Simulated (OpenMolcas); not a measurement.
# C2H5GeN (SMILES C1=[N][GeH2][CH2]1), step by step, part 3 of 3

OpenMolcas 26.06. Earlier steps stand in the parts before.

### 6 The energy along one coordinate at MC-PDFT[tPBE](2,2)/ANO-RCC-VDZP (DKH2, RICD fitting) (run 5)

step5.inp

```
* C2H5GeN MC-PDFT
>>> COPY $CurrDir/step2.RasOrb $Project.RasOrb
>>> ForEach K in (1, 2, 3, 4, 5, 6, 7, 8, 9)
&GATEWAY
COORD=$CurrDir/point$K.xyz
BASIS=ANO-RCC-VDZP
GROUP=NoSym
RICD
&SEWARD
&RASSCF
FILEORB=$Project.RasOrb
SPIN=1
NACTEL=2 0 0
INACTIVE=27
RAS2=2
ORBLISTING=Nothing
ORBAPPEAR=Compact
&MCPDFT
KSDFT=T:PBE
>>> EndDo
```

Command:

```bash
$ export MOLCAS_MEM=1860
$ pymolcas step5.inp > step5.log
```

The log of the run:

```text
--- Start Module: gateway ---

                                              &GATEWAY

                       available to each process: 1.9 GB of memory, 1 thread

++    Symmetry information:
      ---------------------

                    Character Table for C1

                             E
                    a        1  x, y, xy, Rz, z, xz, Ry, yz, Rx, I
--

++    Basis set information:
      ----------------------

      Basis set label: C.ANO-RCC...3S2P1D.

      Electronic valence basis set:
      ------------------
      Associated Effective Charge   6.000000 au
      Associated Actual Charge      6.000000 au
      Nuclear Model: Point charge

      Shell  nPrim  nBasis  Cartesian Spherical Contaminant
         s      14       3        X
         p       9       2        X
         d       4       1                 X

      Basis set label: N.ANO-RCC...3S2P1D.

      Electronic valence basis set:
      ------------------
      Associated Effective Charge   7.000000 au
      Associated Actual Charge      7.000000 au
      Nuclear Model: Point charge

      Shell  nPrim  nBasis  Cartesian Spherical Contaminant
         s      14       3        X
         p       9       2        X
         d       4       1                 X

      Basis set label: GE.ANO-RCC...5S4P2D.

      Electronic valence basis set:
      ------------------
      Associated Effective Charge  32.000000 au
      Associated Actual Charge     32.000000 au
      Nuclear Model: Point charge

      Shell  nPrim  nBasis  Cartesian Spherical Contaminant
         s      20       5        X
         p      17       4        X
         d      11       2                 X

      Basis set label: C.ANO-RCC...3S2P1D.

      Electronic valence basis set:
      ------------------
      Associated Effective Charge   6.000000 au
      Associated Actual Charge      6.000000 au
      Nuclear Model: Point charge

      Shell  nPrim  nBasis  Cartesian Spherical Contaminant
         s      14       3        X
         p       9       2        X
         d       4       1                 X

      Basis set label: H.ANO-RCC...2S1P.

      Electronic valence basis set:
      ------------------
      Associated Effective Charge   1.000000 au
      Associated Actual Charge      1.000000 au
      Nuclear Model: Point charge

      Shell  nPrim  nBasis  Cartesian Spherical Contaminant
         s       8       2        X
         p       4       1        X
--

++    Molecular structure info:
      -------------------------

                    ************************************************
                    **** Cartesian Coordinates / bohr, angstrom ****
                    ************************************************

     Center  Label                x              y              z                     x              y              z
        1      C1              -0.324169      -0.749996      -2.018210             -0.171543      -0.396881      -1.067991
        2      N2               1.986399      -0.056089      -2.143688              1.051157      -0.029681      -1.134391
        3      GE3              1.736955       1.348167       1.171836              0.919157       0.713419       0.620109
[... 5 lines of this table left out ...]
        9      H9              -2.268320      -1.709977       1.532207             -1.200343      -0.904881       0.810809

                    ***************************************
                    *    InterNuclear Distances / bohr    *
                    ***************************************

               1 C1            2 N2            3 GE3           4 C4            5 H5            6 H6
    1 C1       0.000000
    2 N2       2.415777        0.000000
    3 GE3      4.339000        3.609274        0.000000
    4 C4       2.857032        4.448371        3.746872        0.000000
[... 4 lines of this table left out ...]
    9 H9       4.160138        5.860903        5.052161        2.063286        5.216625        7.089198

               7 H7            8 H8            9 H9
    7 H7       0.000000
    8 H8       7.338210        0.000000
    9 H9       6.146115        3.358533        0.000000

                    *******************************************
                    *    InterNuclear Distances / angstrom    *
                    *******************************************

               1 C1            2 N2            3 GE3           4 C4            5 H5            6 H6
    1 C1       0.000000
    2 N2       1.278374        0.000000
    3 GE3      2.296100        1.909946        0.000000
    4 C4       1.511876        2.353977        1.982759        0.000000
[... 4 lines of this table left out ...]
    9 H9       2.201450        3.101456        2.673489        1.091844        2.760519        3.751442

               7 H7            8 H8            9 H9
    7 H7       0.000000
    8 H8       3.883213        0.000000
    9 H9       3.252384        1.777259        0.000000

                    **************************************
                    *    Valence Bond Angles / degree    *
                    **************************************
                          Atom centers                 Phi
                      2 N2       1 C1       4 C4       114.80
                      2 N2       1 C1       5 H5       121.68
                      4 C4       1 C1       5 H5       123.52
                      6 H6       3 GE3      7 H7       110.87
                      1 C1       4 C4       8 H8       114.48
                      1 C1       4 C4       9 H9       114.49
                      8 H8       4 C4       9 H9       108.95

[... 154 lines left out ...]
      Convergence after 10 iterations
[... 12 lines left out ...]
      conf/sym  11     Coeff  Weight
[... 14 lines left out ...]
      RASSCF energy for state  1                  -2230.16926386
[... 42 lines left out ...]
      Dipole Moment (debye):
[... 118 lines left out ...]
      Wave function energy weight                0.00
[... 290 lines left out ...]
      Nuclear repulsion energy =  262.02657070
[... 90 lines left out ...]
      printout of CI-coefficients larger than  0.05 for root  1
[... 9 lines left out ...]
      *                                                    Final results                                                     *
[... 19 lines left out ...]
::    RASSCF root number  1 Total energy:  -2230.17871452
[... 92 lines left out ...]
      Spin density orbitals for root   1 are written to the SPDORB.1 file
[... 117 lines left out ...]
      Total MCPDFT energy for state   1                                 -2232.25835667
[... 307 lines left out ...]
      Convergence after  9 iterations
[... 12 lines left out ...]
      conf/sym  11     Coeff  Weight
[... 14 lines left out ...]
      RASSCF energy for state  1                  -2230.17316463
[... 42 lines left out ...]
      Dipole Moment (debye):
[... 118 lines left out ...]
      Wave function energy weight                0.00
[... 289 lines left out ...]
      Nuclear repulsion energy =  259.46754005
[... 90 lines left out ...]
      printout of CI-coefficients larger than  0.05 for root  1
[... 9 lines left out ...]
      *                                                    Final results                                                     *
[... 19 lines left out ...]
::    RASSCF root number  1 Total energy:  -2230.15306159
[... 92 lines left out ...]
      Spin density orbitals for root   1 are written to the SPDORB.1 file
[... 117 lines left out ...]
      Total MCPDFT energy for state   1                                 -2232.23251381
[... 307 lines left out ...]
      Convergence after  9 iterations
[... 12 lines left out ...]
      conf/sym  11     Coeff  Weight
[... 14 lines left out ...]
      RASSCF energy for state  1                  -2230.12182957
[... 42 lines left out ...]
      Dipole Moment (debye):
[... 118 lines left out ...]
      Wave function energy weight                0.00
[... 289 lines left out ...]
      Nuclear repulsion energy =  256.61107541
[... 90 lines left out ...]
      printout of CI-coefficients larger than  0.05 for root  1
[... 9 lines left out ...]
      *                                                    Final results                                                     *
[... 19 lines left out ...]
::    RASSCF root number  1 Total energy:  -2230.09005235
[... 92 lines left out ...]
      Spin density orbitals for root   1 are written to the SPDORB.1 file
[... 117 lines left out ...]
      Total MCPDFT energy for state   1                                 -2232.16603859
[... 307 lines left out ...]
      Convergence after  9 iterations
[... 12 lines left out ...]
      conf/sym  11     Coeff  Weight
[... 14 lines left out ...]
      RASSCF energy for state  1                  -2230.06755310
[... 42 lines left out ...]
      Dipole Moment (debye):
[... 118 lines left out ...]
      Wave function energy weight                0.00
[... 289 lines left out ...]
      Nuclear repulsion energy =  254.13614204
[... 90 lines left out ...]
      printout of CI-coefficients larger than  0.05 for root  1
[... 9 lines left out ...]
      *                                                    Final results                                                     *
[... 19 lines left out ...]
::    RASSCF root number  1 Total energy:  -2230.05646148
[... 92 lines left out ...]
      Spin density orbitals for root   1 are written to the SPDORB.1 file
[... 117 lines left out ...]
      Total MCPDFT energy for state   1                                 -2232.12592961
[... 307 lines left out ...]
      Convergence after  9 iterations
[... 12 lines left out ...]
      conf/sym  11     Coeff  Weight
[... 14 lines left out ...]
      RASSCF energy for state  1                  -2230.05345997
[... 42 lines left out ...]
      Dipole Moment (debye):
[... 35 lines left out ...]
      Atom A       Atom B       Bond Order
      -------------------------------------------------------------------------------------
      NBO located      0.998 non-bonded electrons on atom C1
      NBO located      0.998 non-bonded electrons on atom N2
      NBO located      1.003 non-bonded electrons on atom GE3
      NBO located      0.997 non-bonded electrons on atom GE3
      NBO located      0.998 non-bonded electrons on atom GE3
      NBO located      0.998 non-bonded electrons on atom GE3
      NBO located      1.001 non-bonded electrons on atom GE3
      NBO located      0.999 non-bonded electrons on atom GE3
      NBO located      0.999 non-bonded electrons on atom GE3
      NBO located      0.999 non-bonded electrons on atom GE3
      NBO located      1.000 non-bonded electrons on atom GE3
      NBO located      1.000 non-bonded electrons on atom GE3
      NBO located      1.000 non-bonded electrons on atom GE3
      NBO located      1.000 non-bonded electrons on atom GE3
      NBO located      1.000 non-bonded electrons on atom GE3
      NBO located      1.000 non-bonded electrons on atom GE3
      NBO located      1.001 non-bonded electrons on atom C4
      NBO located      0.965 non-bonded electrons on atom C4
      The remaining   12.502 electrons are to be considered as diffuse
--

--

      Average orbitals are written to the RASORB file
      Natural orbitals for root   1 are written to the RASORB.1 file
      Spin density orbitals for root   1 are written to the SPDORB.1 file

--- Stop Module: rasscf /rc=_RC_ALL_IS_WELL_ ---
--- Module rasscf spent 1 second ---

--- Start Module: mcpdft ---

                                              &MCPDFT

                       available to each process: 1.9 GB of memory, 1 thread

 ###############################################################################
 ###    WARNING: Deprecation warning: KSDF should be replaced                ###
 ###    with FUNC keyword                                                    ###
 ###############################################################################

++    Wave function specifications:
      -----------------------------

      Number of closed shell electrons          54
      Number of electrons in active shells       2
      Max number of holes in RAS1 space          0
      Max nr of electrons in RAS3 space          0
      Number of inactive orbitals               27
      Number of active orbitals                  2
      Number of secondary orbitals              65
      Spin quantum number                      0.0
      State symmetry                             1
      Number of CSFs                             3
      Number of RASSCF root(s) available         1
--

++    Orbital specifications:
      -----------------------

      Symmetry species                           1
                                                 a
      Frozen orbitals                            0
      Inactive orbitals                         27
      Active orbitals                            2
      RAS1 orbitals                              0
      RAS2 orbitals                              2
      RAS3 orbitals                              0
      Secondary orbitals                        65
      Deleted orbitals                           0
      Number of basis functions                 94
--

++    MCPDFT specifications:
      ----------------------

      Cholesky decomposition                     On
      Type of calculation                        MC-PDFT
      On-Top Functional                          T:PBE
      Exchange scaling factor                    1.00
      Correlation scaling factor                 1.00
      Wave function energy weight                0.00
--

      Numerical integration parameters
      --------------------------------
      Radial quadrature type:                         MHL
      Size of radial grid:                            75
      Lebedev angular grid:                           29
      Angular grid pruned with the crowding factor:  3.00E+00
                                 and fading factor:  6.00E+00
      Screening threshold for integral computation:   1.00E-11
      Radial quadrature accuracy:                     1.00E-25
      Maximum batch size:                             128
      AO values are stored on disk

++    DFT functional specifications:
      ------------------------------
      Using Libxc version: 6.2.2
      Please cite the following reference:
      S. Lehtola, C. Steigemann, M. J.T. Oliveira, and M. A.L. Marques.,  SoftwareX 7, 1–5 (2018) doi:10.1016/j.softx.2017.11.002

      * Perdew, Burke & Ernzerhof
        - J. P. Perdew, K. Burke, and M. Ernzerhof.,  Phys. Rev. Lett. 77, 3865 (1996) doi:10.1103/PhysRevLett.77.3865
        - J. P. Perdew, K. Burke, and M. Ernzerhof.,  Phys. Rev. Lett. 78, 1396 (1997) doi:10.1103/PhysRevLett.78.1396
      * Perdew, Burke & Ernzerhof
        - J. P. Perdew, K. Burke, and M. Ernzerhof.,  Phys. Rev. Lett. 77, 3865 (1996) doi:10.1103/PhysRevLett.77.3865
        - J. P. Perdew, K. Burke, and M. Ernzerhof.,  Phys. Rev. Lett. 78, 1396 (1997) doi:10.1103/PhysRevLett.78.1396
--
   File JOBOLD not found -- use JOBIPH.
      The MO-coefficients are taken from the file:
      JOBIPH
 Reference MC-SCF energies taken from JOBIPH

++    MC-PDFT RESULTS, STATE 0001
      ---------------------------

      MCSCF reference energy                                            -2230.05345997

      Integrated total density:                                                 56.000
      Integrated alpha density before functional transformation:                28.000
      Integrated  beta density before functional transformation:                28.000
      Integrated alpha density  after functional transformation:                28.984
      Integrated  beta density  after functional transformation:                27.016
      Integrated alpha tau     before functional transformation:                 0.000
      Integrated  beta tau     before functional transformation:                 0.000
      Integrated alpha tau      after functional transformation:                 0.000
      Integrated  beta tau      after functional transformation:                 0.000
      NOTE:
      Densities after transformation are intermediate quantities
      and should not be interpreted as real spin densities

      Exchange energy scaling factor                                          1.000000
      Correlation energy scaling factor                                       1.000000

      Integrated alpha exchange energy                                      -48.925971
      Integrated beta  exchange energy                                      -48.223527
      Integrated  correlation   energy                                       -2.295305

      Nuclear Repulsion energy                                            252.86548661
      CASSCF contribution energy                                        -2132.67821644
      On-top energy                                                       -99.44480303

      Total MCPDFT energy for state   1                                 -2232.12301948
--

::    MCPDFT root number  1 Total energy:  -2232.12301948

--- Stop Module: mcpdft /rc=_RC_ALL_IS_WELL_ ---
--- Module mcpdft spent 1 second ---

>>> END FOREACH

.##################.
.# Happy landing! #.
.##################.

    Timing: Wall=68.70 User=62.81 System=5.76
```

It took 69 s on 1 thread of Intel Xeon 6975P-C (Granite Rapids), shared host; peak memory 0.24 GiB.

The scan, from its lowest point:

| H6–Ge3 (Å) | energy (kJ/mol) |
| --- | --- |
| 1.384 | 22.7 |
| 1.538 | 0.0 |
| 1.692 | 15.0 |
| 1.922 | 67.9 |
| 2.230 | 152.0 |
| 2.614 | 242.4 |
| 3.075 | 311.9 |
| 3.691 | 347.7 |
| 4.613 | 355.3 |

### 7 What came out

What follows sums up all 3 parts.

| quantity | value |
| --- | --- |
| run 1, HF/ANO-RCC-MB: total energy | -2229.90141 Eh |
| run 1, HF/ANO-RCC-MB: dipole moment | 2.07 D |
| run 1, HF/ANO-RCC-MB: HOMO energy | -10.88 eV |
| run 1, HF/ANO-RCC-MB: LUMO energy | 4.48 eV |
| run 1, HF/ANO-RCC-MB: HOMO–LUMO gap | 15.36 eV |
| run 2, CASSCF(2,2)/ANO-RCC-VDZP: total energy | -2230.17871 Eh |
| run 2, CASSCF(2,2)/ANO-RCC-VDZP: dipole moment (CASSCF density) | 2.82 D |
| run 3, CASPT2(2,2)/ANO-RCC-VDZP: lowest energy of the scan | -2230.89252 Eh |
| run 4, SC-NEVPT2(2,2)/ANO-RCC-VDZP: lowest energy of the scan | -2230.88748 Eh |
| run 5, MC-PDFT[tPBE](2,2)/ANO-RCC-VDZP: lowest energy of the scan | -2232.25836 Eh |

In words: Mulliken charges (run 1, HF/ANO-RCC-MB) run from -0.52 on C4 to +0.59 on Ge3; they depend strongly on the basis. Mulliken charges (run 2, CASSCF(2,2)/ANO-RCC-VDZP) run from -0.60 on N2 to +1.21 on Ge3; they depend strongly on the basis.
